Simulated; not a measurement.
Input of a run:

File input.yaml:

```yaml
crystal:
  lattice:
    - [2.7668085886, 0.0, 0.0]
    - [-1.3834042943, 2.3961265251, 0.0]
    - [0.0, 0.0, 4.46223994]
  atoms:
    - { symbol: W, position: [0.6666666667, 0.3333333333, 0.0] }
    - { symbol: Ru, position: [0.0, 0.0, 0.5] }
hamiltonian:
  xc: lda
  pseudopotentials: { kind: paw }
kpoints:
  mp_grid: { grid: [11, 11, 6] }
  band_path:
    path:
      - [[0.0, 0.0, 0.0], [0.5, 0.0, 0.0], [0.3333333333, 0.3333333333, 0.0], [0.0, 0.0, 0.0], [0.0, 0.0, 0.5], [0.5, 0.0, 0.5], [0.3333333333, 0.3333333333, 0.5], [0.0, 0.0, 0.5]]
      - [[0.5, 0.0, 0.5], [0.5, 0.0, 0.0]]
      - [[0.3333333333, 0.3333333333, 0.0], [0.3333333333, 0.3333333333, 0.5]]
    npoints: 14
scf:
  occupations: { method: fermi_dirac, width: 0.05 }
  n_extra_bands: 6
output:
  forces: true
  stress: true
  eigenvalues: true
  fatbands: true
```

Potentials or basis: built-in PAW.

Run with:

```bash
$ dft run input.yaml --threads 2 --pin off --max-ram 5632MiB --backend cpu --events-out ev --progress --plain --runs-dir out
```

Task: Estimate the pressure.

Result: -11.3 GPa.

Task: What does it give for the band gap on the k mesh?

Result: None (metal or under the smearing width).

Levels at the corners of the path, in eV from the Fermi level:
```tsv
point	band 12	band 13	band 14	band 15	band 16	band 17	band 18	band 19
Γ	-1.81	-1.39	-0.28	-0.28	-0.07	-0.07	1.27	3.73
M	-1.84	-1.25	-1.06	-0.32	1.83	4.16	4.96	5.93
K	-2.93	-2.24	-1.30	0.15	2.25	2.94	3.09	7.10
Γ	-1.81	-1.39	-0.28	-0.28	-0.07	-0.07	1.27	3.73
A	-2.00	-2.00	-1.46	-1.21	-1.21	1.52	1.52	3.61
L	-3.47	-0.59	0.86	1.40	1.81	2.07	3.97	5.03
H	-3.26	-2.21	-1.24	0.05	0.28	2.35	3.91	8.18
A	-2.00	-2.00	-1.46	-1.21	-1.21	1.52	1.52	3.61
L	-3.47	-0.59	0.86	1.40	1.81	2.07	3.97	5.03
M	-1.84	-1.25	-1.06	-0.32	1.83	4.16	4.96	5.93
K	-2.93	-2.24	-1.30	0.15	2.25	2.94	3.09	7.10
H	-3.26	-2.21	-1.24	0.05	0.28	2.35	3.91	8.18
```

Caveat: spin-orbit coupling is left out, which moves the levels of the heavy elements; the PAW data sets come from PBE, with cores solved anew for the run's functional, which leaves a small shift of forces and pressure.

Cost: the LDA band structure behind this (2 atoms in its input) took 3.8 s on 2 threads of Intel Xeon at 2.7 GHz, with a peak memory of 0.36 GiB. The host was shared, and the program was a development build.
